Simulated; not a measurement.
# MnPt (P4/mmm): Heisenberg exchange couplings in Python

The task is the Heisenberg exchange couplings, for MnPt (P4/mmm).

Computed with an electronic-structure code, driven from Python. Level of theory: DFT LDA, plane waves, PAW.

### 1 The structure

The structure is tetragonal, space group P4/mmm (No. 123). The conventional cell has a = 2.830 Å, b = 2.830 Å, c = 3.660 Å, α = 90.00°, β = 90.00°, γ = 90.00°. Mn (site symmetry 4/mmm) is surrounded by 8 Pt at 2.71 Å and 4 Mn at 2.83 Å. Pt (site symmetry 4/mmm) has 8 Mn at 2.71 Å and 4 Pt at 2.83 Å as nearest neighbours.

The script holds or builds the structure itself.

### 2 The code

Input file mnpt_jij.py:

```python
# -*- coding: utf-8 -*-
"""Pair couplings between the moments of MnPt."""

import dft as az
import numpy as np

xtal = (
    az.Lattice.from_parameters(2.83, 2.83, 3.66, alpha=90.0, beta=90.0, gamma=90.0)
    .atom("Mn", (0.0, 0.0, 0.0))
    .atom("Pt", (0.5, 0.5, 0.5))
    .moments(Mn=5.2)
)

model = (
    xtal.calculation()
    .kpoints(10, 10, 7)
    .functional(az.Functional.LDA)
    .occupations("fermi_dirac", width=0.15)
    .spin("collinear")
    .eigenstates(nscf_kmesh=(8, 8, 6))
    .exchange_couplings(magnetic=["Mn"])
)
couplings = model.run(threads=1, backend="cpu").exchange_couplings().to_plain()
for atom in couplings["atoms"]:
    print(atom["site"]["symbol"], atom["role"], "moment", round(atom["moment_mub"], 3), "muB")
shells = {}
for pair in couplings["pairs"]:
    key = (pair["site"], pair["partner"], round(float(np.linalg.norm(pair["displacement_ang"])), 2))
    shells.setdefault(key, []).append(1000 * pair["coupling_ev"])
print("site partner distance (A)  count  mean J (meV)")
for (i, j, d), values in sorted(shells.items(), key=lambda item: item[0][2])[:10]:
    print(f"{i:4d} {j:7d} {d:12.2f} {len(values):6d} {np.mean(values):13.3f}")
print("mean-field order:", couplings["mean_field_order"])
```

### 3 What the engine is handed

The engine receives this input:

```yaml
crystal:
  lattice:
    a: 2.83
    b: 2.83
    c: 3.66
    alpha: 90.0
    beta: 90.0
    gamma: 90.0
  atoms:
    - { symbol: Mn, position: [0.0, 0.0, 0.0] }
    - { symbol: Pt, position: [0.5, 0.5, 0.5] }
kpoints:
  mp_grid:
    grid: [10, 10, 7]
hamiltonian:
  xc: lda
magnetization:
  spin_polarized: true
  per_species:
    Mn: 5.2
scf:
  occupations:
    method: fermi_dirac
    width: 0.15
output:
  eigenstates:
    nscf_kmesh:
      grid: [8, 8, 6]
    exchange_couplings:
      magnetic:
        - { species: Mn }
```

### 4 Launch

Started as:

```
$ python mnpt_jij.py
```

What it wrote:

```text
DeckWarning: basis.ecutwfc = 420 eV, auto-derived from the records' recommended cutoffs: set by Mn (normal level)
DeckWarning: where an SCF of this run starts from atoms to list the orders of its open shells, Mn (site 0, from 0) starts with 5.00 μB on its 3d shell, in the place of the 5.20 μB that the deck gives it: its open shells can hold no more by Hund's first rule. To start from spheres of the given moment, type scf.initial_density.shell_occupations: []
Mn magnetic moment 3.849 muB
Pt relaxed moment 0.083 muB
site partner distance (A)  count  mean J (meV)
   0       0         2.83      4       -35.345
   0       0         3.66      2        14.217
   0       0         4.00      4        -1.663
   0       0         4.63      8        -3.316
   0       0         5.42      8        -3.537
   0       0         5.66      4         1.648
   0       0         6.33      8         0.070
   0       0         6.74      8         0.079
   0       0         7.31     16        -0.661
   0       0         7.32      2        -0.632
mean-field order: {'temperature_k': 1535.9354985790262, 'q_frac': [-0.5, -0.5, 0.0]}
```

(Warnings from the package without file and line.)

Wall time 44 s (1 thread of Arm Neoverse V1, shared host); peak memory 0.6 GiB.

Lines on the test bed's own set-up are left out of the output.

A comment line of the script is reworded here; the code is as run.

### 5 What the engine kept of the run

The report of the run holds:

| item | value |
| --- | --- |
| SCF cycles in all | 12 |
| k-points solved | 84 |
| plane waves | 545 |
| bands | 24 |
| valence electrons | 33 |
| free energy (eV) | -16086.42742 |
| Fermi level (eV) | 19.030 |

### 6 Summary of results

| quantity | value |
| --- | --- |
| free energy | -16086.4274 eV (-8043.2137 eV/atom) |
| gap on the mesh | none |
| moment, net / absolute | 3.93 / 3.97 μB per cell |

What this shows: Filled and empty levels meet on the mesh: no gap at this level. Reading the output:
- The mesh is modest for a metal, so energies can be off by several to tens of meV an atom and pressures by half a GPa or more; differences at equal mesh fare better.
- A Fermi-Dirac width this large means warm electrons, whose thermal share enters the free energy.
- Spin-orbit coupling, which matters for elements this heavy, is left out.
- The couplings are those of E = -sum over i != j of J_ij e_i.e_j for unit vectors, so J > 0 favours parallel moments. Couplings oscillate with the k-mesh and hold for small turns from this magnetic state; mean-field temperatures overestimate ordering, and where the couplings favour a wavevector other than zero the state started from isn't the stable order.
